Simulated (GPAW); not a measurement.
# Nb (Im-3m) in GPAW: notebook, part 2 of 2

GPAW 26.7.0. Earlier steps stand in the parts before.

## (3) Relaxation of cell and atoms, PBEsol, target pressure 10 GPa, at which the enthalpy is minimised

The input, run.py:

```python
from ase import Atoms
from ase.filters import FrechetCellFilter
from ase.io import write
from ase.optimize import BFGS
from ase.units import GPa
from gpaw import GPAW, PW, setup_paths

setup_paths.insert(0, '.')

atoms = Atoms(['Nb'],
              cell=[[-1.66395, 1.66395, 1.66395],
                    [1.66395, -1.66395, 1.66395],
                    [1.66395, 1.66395, -1.66395]],
              scaled_positions=[[0.0, 0.0, 0.0]],
              pbc=True)

calc = GPAW(mode=PW(600),
            xc='PBEsol',
            kpts={'size': (11, 11, 11), 'gamma': True},
            occupations={'name': 'fermi-dirac', 'width': 0.05},
            nbands=15,
            convergence={'density': 1e-05, 'forces': 0.0001},
            maxiter=150,
            txt='gpaw.txt')
atoms.calc = calc
opt = BFGS(FrechetCellFilter(atoms, scalar_pressure=10 * GPa), trajectory='relax.traj', logfile='-')
done = opt.run(fmax=0.02, steps=60)
calc.write('gs.gpw')
write('result.traj', atoms)
print('Converged:', done)
print('Cell:', atoms.cell.cellpar().round(4))
print('Volume:', round(atoms.get_volume(), 4))
print(atoms.get_scaled_positions().round(5))
```

Potentials or basis: PAW data sets generated in the run's folder for this functional, pw.

Launch:

```
$ gpaw-setup -f PBEsol Nb
$ OMP_NUM_THREADS=1 python run.py
```

Results (log left out):

```yaml
Free_energy: -11.0547 eV
Relaxed_volume: 16.63 Å³/atom
Relaxed_cell: a = 2.785 Å, b = 2.785 Å, c = 2.785 Å, α = 109.47°, β = 109.47°, γ = 109.47°
Space_group_after_relaxing_to_0.05_Å: Im-3m (No. 229)
Energy_change_on_relaxing_the_enthalpy_is_what_falls: +3.5 meV/atom
Ionic_steps: 3
Pressure_after_relaxing: 10.1 GPa
Band_gap_on_the_k_mesh: none (metal or under the smearing width)
```

Step by step:
```csv
step,energy change (eV),largest force (eV/Å),pressure (GPa),volume (Å³)
1,0.0000,0.0000,-8.45,18.43
2,-0.0077,0.0000,7.64,16.83
3,0.0035,0.0000,10.11,16.63
```

Final structure:
```yaml
crystal:
  lattice:
    - [-1.60782, 1.60782, 1.60782]
    - [1.60782, -1.60782, 1.60782]
    - [1.60782, 1.60782, -1.60782]
  atoms:
    - { symbol: Nb, position: [0.00000, 0.00000, 0.00000] }
```

Levels at points of the mesh, in eV from the Fermi level:
```
           k point  band 3  band 4  band 5  band 6  band 7  band 8  band 9  band 10
(0.00, 0.00, 0.00)  -29.33  -29.33   -6.01    0.37    0.37    0.37    3.53     3.53
```

Caveat: the real-space grid changes only in steps as the cell moves.

## (4) Relaxation of cell and atoms, PBEsol, target pressure 20 GPa, at which the enthalpy is minimised

Changes to run.py since step 3:

```diff
@@ -25,3 +25,3 @@
 atoms.calc = calc
-opt = BFGS(FrechetCellFilter(atoms, scalar_pressure=10 * GPa), trajectory='relax.traj', logfile='-')
+opt = BFGS(FrechetCellFilter(atoms, scalar_pressure=20 * GPa), trajectory='relax.traj', logfile='-')
 done = opt.run(fmax=0.02, steps=60)
```

Launch:

```
$ gpaw-setup -f PBEsol Nb
$ OMP_NUM_THREADS=1 python run.py
```

Results (log left out):

| Item | Value |
| --- | --- |
| Free energy | -10.9861 eV |
| Relaxed volume | 15.89 Å³/atom |
| Relaxed cell | a = 2.743 Å, b = 2.743 Å, c = 2.743 Å, α = 109.47°, β = 109.47°, γ = 109.47° |
| Space group after relaxing (to 0.05 Å) | Im-3m (No. 229) |
| Energy change on relaxing (the enthalpy is what falls) | +72.0 meV/atom |
| Ionic steps | 3 |
| Pressure after relaxing | 20.1 GPa |
| Band gap on the k mesh | none (metal or under the smearing width) |

The path:
```tsv
step	energy change (eV)	largest force (eV/Å)	pressure (GPa)	volume (Å³)
1	0.0000	0.0000	-8.45	18.43
2	0.0573	0.0000	18.30	16.02
3	0.0720	0.0000	20.08	15.89
```

Final structure:
```
Nb
1.0
    -1.58390    1.58390    1.58390
     1.58390   -1.58390    1.58390
     1.58390    1.58390   -1.58390
Nb
1
Direct
  0.00000 0.00000 0.00000
```

Levels at points of the mesh, in eV from the Fermi level:
| k point | band 3 | band 4 | band 5 | band 6 | band 7 | band 8 | band 9 | band 10 |
| --- | --- | --- | --- | --- | --- | --- | --- | --- |
| (0.00, 0.00, 0.00) | -29.19 | -29.19 | -6.08 | 0.32 | 0.32 | 0.32 | 3.64 | 3.64 |

Caveat: the real-space grid changes only in steps as the cell moves.

## (5) Relaxation of cell and atoms, PBEsol, target pressure 30 GPa, at which the enthalpy is minimised

Changes to run.py since step 4:

```diff
@@ -25,3 +25,3 @@
 atoms.calc = calc
-opt = BFGS(FrechetCellFilter(atoms, scalar_pressure=20 * GPa), trajectory='relax.traj', logfile='-')
+opt = BFGS(FrechetCellFilter(atoms, scalar_pressure=30 * GPa), trajectory='relax.traj', logfile='-')
 done = opt.run(fmax=0.02, steps=60)
```

Potentials or basis: PAW data sets generated in the run's folder for this functional, pw.

Launch:

```
$ gpaw-setup -f PBEsol Nb
$ OMP_NUM_THREADS=1 python run.py
```

gpaw.txt:

```text
__  _  _
 | _ |_)|_||  |
 |__||  | ||/\| - 26.7.0

Input parameters:
  mode=PW(ecut=600.0),
  convergence={'density': 1e-05, 'forces': 0.0001},
  kpts=MonkhorstPack(size=(11, 11, 11), gamma=True),
  maxiter=150,
  nbands=15,
  occupations=Occupations(name='fermi-dirac', width=0.05),
  xc=XC(name='PBEsol')

Diagonalizing LCAO Hamiltonian
Converting LCAO to pw mode

       Nb

Atoms  # Å, Bohr magnetons
|   | symbol |        x |        y |        z |    initial magnetic moments |
|---|--------|----------|----------|----------|-----------------------------|
| 0 |     Nb | 0.000000 | 0.000000 | 0.000000 | ( 0.0000,  0.0000,  0.0000) |

Unit cell  # Å
| periodic |         x |         y |         z |  lengths |     angles |
|----------|-----------|-----------|-----------|----------|------------|
|      yes | -1.663950 |  1.663950 |  1.663950 | 2.882046 | 109.471221 |
|      yes |  1.663950 | -1.663950 |  1.663950 | 2.882046 | 109.471221 |
[... 483 lines left out ...]
|----------|-----------|-----------|-----------|----------|------------|
|      yes | -1.562706 |  1.562706 |  1.562706 | 2.706685 | 109.471221 |
|      yes |  1.562706 | -1.562706 |  1.562706 | 2.706685 | 109.471221 |
|      yes |  1.562706 |  1.562706 | -1.562706 | 2.706685 | 109.471221 |
[... 163 lines left out ...]
SCF iterations
|iter     | |      energy | eigst |  dens |force |
|---------|-|-------------|-------|-------|------|
|iter:   1| |  -10.880692 | -3.75 |       |      |
|iter:   2| |  -10.880685 | -6.74 | -3.24 |      |
|iter:   3| |  -10.880648c| -6.01 | -3.28 |      |
|iter:   4| |  -10.880648c| -7.72c| -4.17 |      |
|iter:   5| |  -10.880648c| -8.77c| -4.43 |      |
|iter:   6| |  -10.880648c|-10.13c| -5.80c|      |
|iter:   7| |  -10.880648c|-10.68c| -6.21c|-25.28c|

Converged in 7 steps
Energy contributions relative to reference atoms: (reference = -103848.611998)

Energy contributions:
  Kinetic:           9.558993
  Coulomb:         -10.870430
  Zero:             -0.097479
  External:          0.000000
  Xc:               -9.464435
  Entropy:          -0.014598
  Spinorbit:         0.000000
  ----------------------------
  Free energy:     -10.887948
  Extrapolated:    -10.880648
[... 26 lines left out ...]
Stress tensor  # eV/Ang^3
|         x |         y |         z |
|-----------|-----------|-----------|
| -0.187154 |  0.000000 |  0.000000 |
|  0.000000 | -0.187154 | -0.000000 |
|  0.000000 | -0.000000 | -0.187154 |

Forces  # eV/Ang
|       x |        y |        z |
|---------|----------|----------|
| 0.00000 | -0.00000 | -0.00000 |  # Nb   0

# Writing to gs.gpw (mode='')
```

stdout:

```text
Step          Energy          fmax
BFGS:    0       -7.607047        4.422258
BFGS:    1       -8.029660        0.028140
BFGS:    2       -8.029684        0.001391
Converged: True
Cell: [  2.7067   2.7067   2.7067 109.4712 109.4712 109.4712]
Volume: 15.2648
[[0. 0. 0.]]
```

Results:

* Free energy: -10.8879 eV
* Relaxed volume: 15.26 Å³/atom
* Relaxed cell: a = 2.707 Å, b = 2.707 Å, c = 2.707 Å, α = 109.47°, β = 109.47°, γ = 109.47°
* Space group after relaxing (to 0.05 Å): Im-3m (No. 229)
* Energy change on relaxing (the enthalpy is what falls): +169.7 meV/atom
* Ionic steps: 3
* Pressure after relaxing: 30.0 GPa
* Band gap on the k mesh: none (metal or under the smearing width)

Step by step:
| step | energy change (eV) | largest force (eV/Å) | pressure (GPa) | volume (Å³) |
| --- | --- | --- | --- | --- |
| 1 | 0.0000 | 0.0000 | -8.45 | 18.43 |
| 2 | 0.1731 | 0.0000 | 30.30 | 15.25 |
| 3 | 0.1697 | 0.0000 | 29.99 | 15.26 |

Final structure:
```xyz
1
Lattice="-1.5627 1.5627 1.5627 1.5627 -1.5627 1.5627 1.5627 1.5627 -1.5627" Properties=species:S:1:pos:R:3 pbc="T T T"
Nb    0.0000    0.0000    0.0000
```

Caveat: the real-space grid changes only in steps as the cell moves; the volume moved by over 15 % at a fixed basis, so the end points are rough.

## (6) The runs side by side

```csv
cell,target pressure,gap on the mesh (eV),pressure (GPa)
relaxed to 5 GPa,5 GPa,none,5.1
relaxed to 10 GPa,10 GPa,none,10.1
relaxed to 20 GPa,20 GPa,none,20.1
relaxed to 30 GPa,30 GPa,none,30.0
```

Alike in all rows: task relaxation of cell and atoms; level PBEsol; potentials or basis PAW data sets generated in the run's folder for this functional, pw; no spin polarisation; k mesh 11 × 11 × 11; cutoff (eV) 600; smearing fermi-dirac 0.05 eV.

Caveats: the real-space grid changes only in steps as the cell moves; the volume moved by over 15 % at a fixed basis, so the end points are rough (some runs).

Absolute energies hang on the potentials; compare differences alone.
